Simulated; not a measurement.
# C2H2F2Si: one molecule under many settings, part 2 of 2

Gaussian basis; the settings change from run to run. Earlier steps stand in the parts before.

### 6 LC-wPBE/cc-pVTZ

Set apart from the defaults: the search for lower states set to off.

The input, in.yaml:

```yaml
crystal:
  periodic: [false, false, false]
  atoms:
    - {symbol: F, position_ang: [0.324470, -1.537610, 1.672047]}
    - {symbol: C, position_ang: [0.115338, -0.697262, 0.679256]}
    - {symbol: C, position_ang: [-0.484917, -0.692197, -0.501334]}
    - {symbol: F, position_ang: [-1.166772, -1.525013, -1.260969]}
    - {symbol: Si, position_ang: [0.271597, 0.920638, -0.136157]}
    - {symbol: H, position_ang: [-0.533516, 2.097381, 0.278251]}
    - {symbol: H, position_ang: [1.535000, 1.365962, -0.776596]}
basis:
  gaussian: {orbitals: cc-pVTZ}
hamiltonian: {xc: {name: LC-wPBE}}
scf: {lower_state_search: off}
```

Started as:

```console
> dft run in.yaml --threads 2 --pin off --events-out ev --progress --plain --max-ram 4352MiB
```

What it wrote:

```text
Functional definition: LC-wPBE
  name "LC-wPBE"
  cite "Vydrov & Scuseria, J. Chem. Phys. 125, 234109 (2006) doi:10.1063/1.2409292"
  cite "Heyd & Scuseria, J. Chem. Phys. 120, 7274 (2004) doi:10.1063/1.1668634"
  cite "Ernzerhof & Perdew, J. Chem. Phys. 109, 3313 (1998) doi:10.1063/1.476928"
  cite "Perdew, Burke & Ernzerhof, Phys. Rev. Lett. 77, 3865 (1996) doi:10.1103/PhysRevLett.77.3865"
  parent pbe
  parameter omega = 0.4/bohr
  exchange = pbe_x_sr(omega) + exact_x_lr(omega)
  correlation = pbe_c
these checks for a lower state are left out or cut short: stability, starts, cluster_reference, orbital_swaps, neighbouring_geometries, increment
1015 factors; their error is unknown
307 factors; integrals over basis functions are off by at most 2.2e-5 eV
mean field evaluation 1: about -15409.1881 eV, gradient 3.1e1 eV
mean field evaluation 2: about -15410.3811 eV, gradient 2.2e1 eV
mean field evaluation 4: about -15411.0441 eV, gradient 1.8e0 eV
mean field evaluation 8: about -15411.0046 eV, gradient 2.5e-2 eV
mean field evaluation 16: about -15411.0046 eV, gradient 5.1e-6 eV
mean field -15411.00460144 eV, -566.3439731489 hartree, gradient 5.2e-6 eV, S^2 0.000000; 0 other end points of the search recorded, 0 dependent functions left out
reference -15411.00460145 eV, -566.3439731491 hartree; 23, 23 occupied and 159, 159 virtual orbitals, 1015 factors
Total energy: -15411.00460145 eV, -566.3439731491 hartree
Checks for a lower state left out: stability, starts, cluster_reference, orbital_swaps, neighbouring_geometries, increment
```

It took 1.4 s on 2 threads of Arm Neoverse V2, shared host.

### 7 BHLYP/6-31G*

This run has unrestricted orbitals, density fitting with cc-pVTZ-jkfit, D3(BJ) dispersion.

Edit in.yaml of step 6 so:

```diff
@@ -11,4 +11,4 @@
 basis:
-  gaussian: {orbitals: cc-pVTZ}
-hamiltonian: {xc: {name: LC-wPBE}}
-scf: {lower_state_search: off}
+  gaussian: {orbitals: "6-31G*", fitting: {mean_field: cc-pVTZ-jkfit}}
+magnetization: {spin_polarized: true, initial_magnetization: 0}
+hamiltonian: {xc: {name: BHLYP}, dispersion: d3bj}
```

Same command.

What it wrote:

```text
Functional definition: BHLYP
  name "BHLYP"
  cite "Becke, J. Chem. Phys. 98, 1372 (1993) doi:10.1063/1.464304"
  cite "Becke, Phys. Rev. A 38, 3098 (1988) doi:10.1103/PhysRevA.38.3098"
  cite "Lee, Yang & Parr, Phys. Rev. B 37, 785 (1988) doi:10.1103/PhysRevB.37.785"
  parameter a = 0.5
  exchange = (1 - a)*b88_x + a*exact_x
  correlation = lyp_c
497 factors; integrals over basis functions are off by at most 1.6e-1 eV
mean field evaluation 1: about -15409.4677 eV, gradient 1.8e1 eV
mean field evaluation 2: about -15410.2697 eV, gradient 1.2e1 eV
mean field evaluation 4: about -15410.8433 eV, gradient 5.4e-1 eV
mean field evaluation 8: about -15410.8443 eV, gradient 7.6e-3 eV
mean field -15410.84427699 eV, -566.3380813341 hartree, gradient 2.7e-5 eV, S^2 0.000000; 0 other end points of the search recorded, 0 dependent functions left out
reference -15410.84440725 eV, -566.3380861211 hartree; 23, 23 occupied and 60, 60 virtual orbitals, 497 factors
Total energy: -15411.03518530 eV, -566.3450970850 hartree
```

It took 1.6 s on 2 threads of Arm Neoverse V2, shared host.

⟨S²⟩ 0.000.

### 8 HF/cc-pVDZ

Set apart from the defaults: high accuracy.

Edit in.yaml of step 7 so:

```diff
@@ -11,4 +11,4 @@
 basis:
-  gaussian: {orbitals: "6-31G*", fitting: {mean_field: cc-pVTZ-jkfit}}
-magnetization: {spin_polarized: true, initial_magnetization: 0}
-hamiltonian: {xc: {name: BHLYP}, dispersion: d3bj}
+  gaussian: {orbitals: cc-pVDZ}
+hamiltonian: {xc: {name: HF}}
+accuracy: high
```

Same command.

What it wrote:

```text
Functional definition: HF
  name "HF"
  cite "Fock, Z. Phys. 61, 126 (1930) doi:10.1007/BF01340294"
  parent pbe
  exchange = exact_x
  correlation = 0
1842 factors; integrals over basis functions are off by at most 3.4e-9 eV
mean field evaluation 1: about -15361.6761 eV, gradient 2.5e1 eV
mean field evaluation 2: about -15361.8656 eV, gradient 2.5e1 eV
mean field evaluation 4: about -15363.6995 eV, gradient 4.1e0 eV
mean field evaluation 8: about -15363.7526 eV, gradient 2.3e-1 eV
mean field evaluation 16: about -15363.7529 eV, gradient 1.1e-8 eV
mean field -15363.75292121 eV, -564.6075059287 hartree, gradient 1.3e-8 eV, S^2 0.000000; 0 other end points of the search recorded, 0 dependent functions left out
reference -15363.75292121 eV, -564.6075059287 hartree; 23, 23 occupied and 61, 61 virtual orbitals, 1842 factors
Total energy: -15363.75292121 eV, -564.6075059287 hartree
```

It took 1.2 s on 2 threads of Arm Neoverse V2, shared host.

### 9 BLYP/6-31G*

This run has D3(BJ) with three-body dispersion, high accuracy.

Edit in.yaml of step 8 so:

```diff
@@ -11,4 +11,4 @@
 basis:
-  gaussian: {orbitals: cc-pVDZ}
-hamiltonian: {xc: {name: HF}}
+  gaussian: {orbitals: "6-31G*"}
+hamiltonian: {xc: {name: BLYP}, dispersion: d3bjatm}
 accuracy: high
```

Same command.

What it wrote:

```text
Functional definition: BLYP
  name "BLYP"
  cite "Becke, Phys. Rev. A 38, 3098 (1988) doi:10.1103/PhysRevA.38.3098"
  cite "Lee, Yang & Parr, Phys. Rev. B 37, 785 (1988) doi:10.1103/PhysRevB.37.785"
  parameter beta = 0.0042
  parameter a = 0.04918
  parameter b = 0.132
  parameter c = 0.2533
  parameter d = 0.349
  exchange = b88_x(beta = beta)
  correlation = lyp_c(a = a, b = b, c = c, d = d)
1762 factors; integrals over basis functions are off by at most 3.6e-9 eV
mean field evaluation 1: about -15408.5678 eV, gradient 4.2e1 eV
mean field evaluation 2: about -15401.1942 eV, gradient 6.4e1 eV
mean field evaluation 4: about -15412.8282 eV, gradient 3.9e0 eV
mean field evaluation 8: about -15412.8425 eV, gradient 3.8e-1 eV
mean field evaluation 16: about -15412.8430 eV, gradient 1.6e-5 eV
mean field -15412.84295605 eV, -566.4115314348 hartree, gradient 3.2e-8 eV, S^2 0.000000; 0 other end points of the search recorded, 0 dependent functions left out
reference -15412.84300295 eV, -566.4115331583 hartree; 23, 23 occupied and 60, 60 virtual orbitals, 1762 factors
Total energy: -15413.12803953 eV, -566.4220080592 hartree
```

It took 2.8 s on 2 threads of Arm Neoverse V2, shared host.

### 10 CAM-B3LYP/def2-SVP

This run has D3(BJ) with three-body dispersion.

Edit in.yaml of step 9 so:

```diff
@@ -11,4 +11,4 @@
 basis:
-  gaussian: {orbitals: "6-31G*"}
-hamiltonian: {xc: {name: BLYP}, dispersion: d3bjatm}
-accuracy: high
+  gaussian: {orbitals: def2-SVP}
+hamiltonian: {xc: {name: CAM-B3LYP}, dispersion: d3bjatm}
+output: {forces: true}
```

Same command.

What it wrote:

```text
Functional definition: CAM-B3LYP
  name "CAM-B3LYP"
  cite "Yanai, Tew & Handy, Chem. Phys. Lett. 393, 51 (2004) doi:10.1016/j.cplett.2004.06.011"
  cite "Iikura, Tsuneda, Yanai & Hirao, J. Chem. Phys. 115, 3540 (2001) doi:10.1063/1.1383587"
  cite "Becke, Phys. Rev. A 38, 3098 (1988) doi:10.1103/PhysRevA.38.3098"
  cite "Lee, Yang & Parr, Phys. Rev. B 37, 785 (1988) doi:10.1103/PhysRevB.37.785"
  cite "Vosko, Wilk & Nusair, Can. J. Phys. 58, 1200 (1980) doi:10.1139/p80-159"
  parameter alpha = 0.19
  parameter beta = 0.46
  parameter omega = 0.33/bohr
  parameter ac = 0.81
  # Exact exchange under (alpha + beta erf(omega r))/r, Becke's under what is left of 1/r.
  exchange = (1 - alpha - beta)*b88_x + beta*b88_x_sr(omega) + alpha*exact_x + beta*exact_x_lr(omega)
  correlation = (1 - ac)*vwn5_c + ac*lyp_c
818 factors; integrals over basis functions are off by at most 1.4e-3 eV
241 factors; integrals over basis functions are off by at most 6.4e-6 eV
mean field evaluation 1: about -15402.4585 eV, gradient 2.9e1 eV
mean field evaluation 2: about -15403.1992 eV, gradient 2.2e1 eV
mean field evaluation 4: about -15404.2028 eV, gradient 1.1e0 eV
mean field evaluation 8: about -15404.3022 eV, gradient 6.7e-2 eV
mean field evaluation 16: about -15404.3022 eV, gradient 6.6e-5 eV
mean field -15404.30217550 eV, -566.0976635387 hartree, gradient 6.6e-5 eV, S^2 0.000000; 0 other end points of the search recorded, 0 dependent functions left out
the calculation of the forces begins
reference -15404.30227227 eV, -566.0976670946 hartree; 23, 23 occupied and 61, 61 virtual orbitals, 818 factors
Total energy: -15404.40615707 eV, -566.1014847908 hartree
Atom 0 at     0.324470    -1.537610     1.672047 Å, force    -0.001396     0.015381    -0.013403 eV/Å
Atom 1 at     0.115338    -0.697262     0.679256 Å, force     0.064423    -0.175310     0.247890 eV/Å
Atom 2 at    -0.484917    -0.692197    -0.501334 Å, force    -0.162954    -0.173278    -0.199398 eV/Å
Atom 3 at    -1.166772    -1.525013    -1.260969 Å, force     0.010065     0.015225     0.009179 eV/Å
Atom 4 at     0.271597     0.920638    -0.136157 Å, force     0.080930     0.286318    -0.039829 eV/Å
Atom 5 at    -0.533516     2.097381     0.278251 Å, force    -0.006592     0.019742     0.003420 eV/Å
Atom 6 at     1.535000     1.365962    -0.776596 Å, force     0.015525     0.011922    -0.007858 eV/Å
Dipole moment:     0.097897     0.346511    -0.048294 e Å
```

Run time: 1.6 s. Hardware: 2 threads of Arm Neoverse V2, shared host.

Largest force 0.310 eV/Å, dipole 1.74 D.

### 11 The runs in one table

```csv
level,charge,multiplicity,geometry,functions,energy (eV),time
CCSD/def2-SVP,0,1,"relaxed, point charge",84,-15375.177,2.2 s
wB97X-V/def2-TZVPD,-1,2,relaxed,215,-15413.752,5.5 min
wB97X-V/def2-mTZVPP,0,1,scaled,123,-15406.288,4.9 s
wB97X-V/6-31++G**,1,2,relaxed,111,-15400.834,6 s
LC-wPBE/cc-pVTZ,0,1,relaxed,182,-15411.005,1.4 s
BHLYP/6-31G*,0,1,relaxed,83,-15411.035,1.6 s
HF/cc-pVDZ,0,1,relaxed,84,-15363.753,1.2 s
BLYP/6-31G*,0,1,relaxed,83,-15413.128,2.8 s
CAM-B3LYP/def2-SVP,0,1,relaxed,84,-15404.406,1.6 s
```

### 12 Outcome

What follows sums up all 2 parts.

```
                                         quantity                        value
                                             runs                            9
                                         quickest            HF/cc-pVDZ, 1.2 s
                                          slowest  wB97X-V/def2-TZVPD, 5.5 min
spread of total energies, same state and geometry                      49.4 eV
```

**Reading.** Run time spans a factor of 266, from HF/cc-pVDZ to wB97X-V/def2-TZVPD. The jobs differ in tasks and options as well as level. The totals spread over 49 eV; they can't be compared across methods or bases. At the PBE0-D4/def2-TZVP geometry and in the same state, runs without warnings or point charges leave forces up to 0.31 eV/Å (CAM-B3LYP/def2-SVP), against 5.5 eV/Å where the atoms were moved.
